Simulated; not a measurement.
**GaP: single point and relaxing cell and atoms**

Aim: for GaP, 2 runs in a chain (single point and relaxing cell and atoms).

Method: DFT HSE06, scalar-relativistic, plane waves, PAW, in the unnamed code.

**The experiment to reproduce.**

From “Selective Growth of GaP Crystals on CMOS-Compatible Si Nanotip Wafers by Gas Source Molecular Beam Epitaxy”, 2024, pmc:10995952, for a bulk crystal of GaP: lattice constant a 5.4505 Å.

From “Stacking defects in GaP nanowires: Electronic structure and optical properties”, 2018, arxiv:1810.01194, for a bulk crystal of GaP at 10 K: band gap 2.34 eV (indirect).

The results are compared with them further down.

**1. The starting structure**

Symmetry: F-43m, No. 216, cubic system. Conventional cell: a = 5.438 Å, b = 5.438 Å, c = 5.438 Å, α = 90.00°, β = 90.00°, γ = 90.00°. Around Ga (site symmetry -43m) lie 4 P at 2.35 Å. P (site symmetry -43m) has 4 Ga at 2.35 Å as nearest neighbours.

Structure file:

```xyz
2
Lattice="0.0000 2.7192 2.7192 2.7192 0.0000 2.7192 2.7192 2.7192 0.0000" Properties=species:S:1:pos:R:3 pbc="T T T"
Ga    0.0000    0.0000    0.0000
P     1.3596    1.3596    1.3596
```

**2. Single point: GaP, no spin**

It takes the final geometry of an earlier run.

input.yaml reads:

```yaml
crystal:
  lattice:
    - [0.0, 2.7192252549, 2.7192252549]
    - [2.7192252549, 0.0, 2.7192252549]
    - [2.7192252549, 2.7192252549, 0.0]
  atoms:
    - { symbol: Ga, position: [0.0, 0.0, 0.0] }
    - { symbol: P, position: [0.25, 0.25, 0.25] }
scf:
  occupations: { method: gaussian, width: 0.01 }
output:
  eigenvalues: true
  eigenstates:
    kpoints:
      - [0, 0, 0]
      - [0.5, 0.5, 0.5]
      - [0.5, 0, 0.5]
      - [0.45, 0, 0.45]
      - [0.425, 0, 0.425]
      - [0.4, 0, 0.4]
    top_band: c2
    e_range: [-1.5, 4]
hamiltonian:
  xc: hse06
kpoints:
  mp_grid: { grid: [8, 8, 8] }
```

Command:

```
dft run input.yaml --threads 8 --pin off --max-ram 24576MiB --backend cpu --events-out ev --progress --plain --runs-dir out
```

What it wrote:

```text
Warning: RAYON_NUM_THREADS=8 ignored (pool sized by the plan → 8); use --threads N
Engine: dft, x86_64-unknown-linux-gnu
Pseudopotentials: kind: paw
Pseudopotential: Ga, paw, valence charge 13, recommended cutoff 420 eV (normal), Ga.paw
Pseudopotential: P, paw, valence charge 5, recommended cutoff 420 eV (normal), P.paw
Functional definition: HSE06
  parameter a = 0.25
  parameter omega = 0.11/bohr
  exchange = pbe_x - a*pbe_x_sr(omega) + a*exact_x_sr(omega)
  correlation = pbe_c
Crystal: 2 atoms, lattice volume = 40.213 Å³
Basis set: ecut = 420 eV, 749 PW (Γ)
Bands: 13, of which v1, the nominal top of the filled ones, is band 9 counted from 1 (8 counted from 0)
Symmetry: 24 space group operations
Space group: F-43m (ITA 216), of the structure as read, at distance tolerance 3.4e-5 Å
k-points: 29 of 512 (time reversal used)
Non-local potential: Ga, projectors of the file, l = 0: 2, l = 1: 2, l = 2: 3, l = 3: 1
Non-local potential: P, projectors of the file, l = 0: 2, l = 1: 2, l = 2: 2
PAW form: soft (Blöchl's): semilocal exchange-correlation on the pseudo side does not see the compensation charge
PAW frozen core: Ga, regenerated for the run's functional, and the local potential with it (the file was generated under x = pbe(κ = 0.804, μ = 0.2195149727645171), c = pbe(β = 0.06672455060314922))
PAW frozen core: P, regenerated for the run's functional, and the local potential with it (the file was generated under x = pbe(κ = 0.804, μ = 0.2195149727645171), c = pbe(β = 0.06672455060314922))
PAW one-centre angular grid: Ga, 590 points (default); XC on 64 Gauss nodes
PAW one-centre angular grid: P, 110 points (default); XC on 64 Gauss nodes
Initial density: superposition of atomic densities (neutral atoms: chi_scale 0, normalization atom), corrected by the library's trained network
Initial wavefunctions: pseudopotential atomic-orbital guess
Functional: x = pbe(κ = 0.804, μ = 0.2195149727645171), c = pbe(β = 0.06672455060314922), warm-up for x = pbe(κ = 0.804, μ = 0.2195149727645171) + 0.25 (exact − pbe) at short range (hse, ω = 0.20786987370883472 Å⁻¹), c = pbe(β = 0.06672455060314922); HSE06 as pw.x's `hse` composes it (authors' and Libxc's form: `xc: wpbeh`)
SCF iter   1: F=—  HF=-4539.541635 eV  |F-HF|=—  |Δ(HF+E_count)|=         —  Δρ=1.62e-3  dr2=1.82e-3  ethr=1.77e-3  ⟨swp⟩=7.0  Hψ=1631  notcnv=0
preconditioner: auto → none  [insulator: Δε(μ)=1.610 eV  Ē_g=15.551 eV  σ=0.010 eV  W_gap=1.00  n_scr=14 (ndim 8)  ℏωp=24.8 eV  f_vac=0.011  D(μ)=0.00/eV (n_scr^D=0)]
iter 2 solved again at ethr=8.13e-7 eV; its pass at ethr=1.01e-5 eV (dr2=1.46e-4 eV) is discarded
SCF iter   2: F=-4539.541491 eV  HF=-4539.541507 eV  |F-HF|=1.60e-5  |Δ(HF+E_count)|=   1.28e-4  Δρ=5.69e-4  dr2=1.47e-4  ethr=8.13e-7  ⟨swp⟩=2.9  Hψ=1887  notcnv=0  defer=6
SCF 1 stopped early in 2 iterations: F = -4539.541491 eV  dr2 = 1.47e-4
Initial density: handed on by an earlier stage of this run
Initial wavefunctions: those handed on with the density
Functional: x = pbe(κ = 0.804, μ = 0.2195149727645171) + 0.25 (exact − pbe) at short range (hse, ω = 0.20786987370883472 Å⁻¹), c = pbe(β = 0.06672455060314922); HSE06 as pw.x's `hse` composes it (authors' and Libxc's form: `xc: wpbeh`)
Exchange kernel: α = 0.2500, screened, ω = 0.2079 Å⁻¹, Wigner–Seitz truncation, v(0) = 1046.9292 eV·Å³, q-mesh 8×8×8, nearest image of the exchange supercell L = 30.76 Å, pair-density grid 15×15×15, without the augmentation charges, whose exchange is taken in its separable form by FFT convolution over the k-point mesh (sized by the pseudopotential files, 24×24×24 at the most), smooth part of the exact exchange by density-matrix convolution
Frozen-core exchange: fock
SCF iter   1: F=—  HF=-4540.614927 eV  |F-HF|=—  |Δ(HF+E_count)|=         —  Δρ=1.28e-2  dr2=2.62e-2  ethr=8.15e-6  ⟨swp⟩=5.6  Hψ=1773  notcnv=0
preconditioner: auto → none  [insulator: Δε(μ)=2.250 eV  Ē_g=18.322 eV  σ=0.010 eV  W_gap=1.00  n_scr=14 (ndim 8)  ℏωp=24.8 eV  f_vac=0.010  D(μ)=0.00/eV (n_scr^D=0)]
SCF iter   2: F=—  HF=-4540.601849 eV  |F-HF|=—  |Δ(HF+E_count)|=   1.31e-2  Δρ=2.53e-3  dr2=2.42e-3  ethr=8.15e-6  ⟨swp⟩=4.0  Hψ=1376  notcnv=0
SCF iter   3: F=—  HF=-4540.608390 eV  |F-HF|=—  |Δ(HF+E_count)|=   6.54e-3  Δρ=3.19e-3  dr2=1.49e-3  ethr=8.15e-6  ⟨swp⟩=4.0  Hψ=1307  notcnv=0
SCF iter   4: F=—  HF=-4540.608220 eV  |F-HF|=—  |Δ(HF+E_count)|=   1.70e-4  Δρ=1.22e-3  dr2=2.91e-4  ethr=7.74e-6  ⟨swp⟩=2.0  Hψ=734  notcnv=0
SCF iter   5: F=—  HF=-4540.608230 eV  |F-HF|=—  |Δ(HF+E_count)|=   9.75e-6  Δρ=6.84e-5  dr2=1.31e-5  ethr=1.07e-6  ⟨swp⟩=2.7  Hψ=702  notcnv=0
SCF iter   6: F=—  HF=-4540.608410 eV  |F-HF|=—  |Δ(HF+E_count)|=   1.80e-4  Δρ=1.37e-4  dr2=3.45e-6  ethr=1.72e-8  ⟨swp⟩=4.0  Hψ=1258  notcnv=0
SCF iter   7: F=-4540.608404 eV  HF=-4540.608404 eV  |F-HF|=2.62e-8  |Δ(HF+E_count)|=   5.59e-6  Δρ=1.96e-5  dr2=1.47e-7  ethr=1.72e-8  ⟨swp⟩=4.0  Hψ=987  notcnv=0
SCF 2 stopped early in 7 iterations: F = -4540.608404 eV  dr2 = 1.47e-7
hybrid outer 1: dexx = +7.999e-3 eV, tail = 2.24e-5 eV
Exchange kernel: α = 0.2500, screened, ω = 0.2079 Å⁻¹, Wigner–Seitz truncation, v(0) = 1046.9292 eV·Å³, q-mesh 8×8×8, nearest image of the exchange supercell L = 30.76 Å, pair-density grid 15×15×15, without the augmentation charges, whose exchange is taken in its separable form by FFT convolution over the k-point mesh (sized by the pseudopotential files, 24×24×24 at the most), smooth part of the exact exchange by density-matrix convolution
Frozen-core exchange: fock
SCF iter   1: F=—  HF=-4540.608275 eV  |F-HF|=—  |Δ(HF+E_count)|=         —  Δρ=4.93e-5  dr2=1.45e-6  ethr=6.22e-7  ⟨swp⟩=3.6  Hψ=877  notcnv=0
preconditioner: auto → none  [insulator: Δε(μ)=2.273 eV  Ē_g=18.141 eV  σ=0.010 eV  W_gap=1.00  n_scr=14 (ndim 8)  ℏωp=24.8 eV  f_vac=0.008  D(μ)=0.00/eV (n_scr^D=0)]
iter 2 solved again at ethr=1.47e-10 eV; its pass at ethr=7.63e-9 eV (dr2=2.64e-8 eV) is discarded
SCF iter   2: F=—  HF=-4540.608275 eV  |F-HF|=—  |Δ(HF+E_count)|=   3.29e-8  Δρ=1.61e-5  dr2=1.09e-7  ethr=1.47e-10  ⟨swp⟩=3.3  Hψ=1731  notcnv=0  defer=1
SCF iter   3: F=-4540.608276 eV  HF=-4540.608276 eV  |F-HF|=2.72e-8  |Δ(HF+E_count)|=   5.60e-7  Δρ=1.17e-5  dr2=5.68e-8  ethr=1.46e-10  ⟨swp⟩=4.0  Hψ=1140  notcnv=0
SCF 3 converged in 3 iterations: F = -4540.608276 eV  dr2 = 5.68e-8
hybrid outer 2: dexx = +6.119e-7 eV, tail = 1.38e-7 eV, Δε = 2.65e-3 eV (about 2.37e-4 eV left of the loop's levels)
NSCF: frozen V_eff on 6 k-points
hybrid SCF converged: 2 outer / 10 inner (+2 warm-up), last move |dexx| = 6.12e-7 eV, tail = 1.38e-7 eV
Stability not checked: this state was not tested for a lower state beside it, because the functional holds exact exchange (a hybrid, or Hartree-Fock), whose exchange loop this test does not read (fock_operator; see scf.lower_state_search)
Free energy (F): -4540.608275 eV
Frozen-core exchange: fock
Harris-Foulkes:  -4540.608276 eV  (|F-HF|=2.72e-8)
Internal energy: -4540.608275 eV  (E = F + TS)
E sigma→0 (E₀):  -4540.608275 eV
Fermi energy:    7.871145 eV
--- Per-component energies (eV) ---
  E_band       = -94.424089
  E_kinetic    = 185.531568
  E_local      = -2199.480198  (includes V_loc(G=0)·N_el)
  E_nonlocal   = 459.948522
  E_hartree    = 1020.853419
  E_xc         = -105.755199
  E_vxc        = -95.967642  (∫ρ·V_xc dr)
  E_exx        = -56.295786  (= α·E_x^exact, valence–valence)
  E_paw        = -2529.893840  (= ΣΔE_a)
  E_vpaw       = -373.571244  (= ΣTr[D̂ρ^β])
  E_aug_tail   = -0.000101  (compensation charges beyond the density's cutoff)
  E_ewald      = -1315.553254
  E_core_change = 0.036594  (= ΣΔE_core)
  E_smearing   = -0.000000  (= −TS)
  E_closure    = 0.000000  (closes the sum)
  Σ components = -4540.608275   (vs F -4540.608275, Δ=-9.09e-13)
--- Band table (eV; the first three rows and the last of 29) ---
  k-point 0: bands = ["-10.3811", "-10.3811", "-10.3811", "-10.2778", "-10.2778", "-7.1018", "6.7345", "6.7345", "6.7345", "9.5877", "11.5007", "11.5007", "11.5007"]
  k-point 1: bands = ["-10.3900", "-10.3767", "-10.3767", "-10.2780", "-10.2780", "-6.8837", "5.0530", "6.4894", "6.4894", "10.1573", "11.8777", "11.8777", "12.1213"]
  k-point 2: bands = ["-10.4108", "-10.3672", "-10.3672", "-10.2771", "-10.2771", "-6.2611", "2.5471", "6.0173", "6.0173", "9.7934", "12.4144", "12.4144", "14.1777"]
  k-point 28: bands = ["-10.4555", "-10.3453", "-10.3239", "-10.2928", "-10.2701", "-3.7692", "-0.3782", "2.7985", "3.0037", "12.2398", "12.7407", "13.7680", "13.8904"]
```

Wall time 17 s (8 threads of Intel Xeon Platinum 8488C (Sapphire Rapids), shared host); peak memory 2.4 GiB.

(Continued in part 2 of 2.)
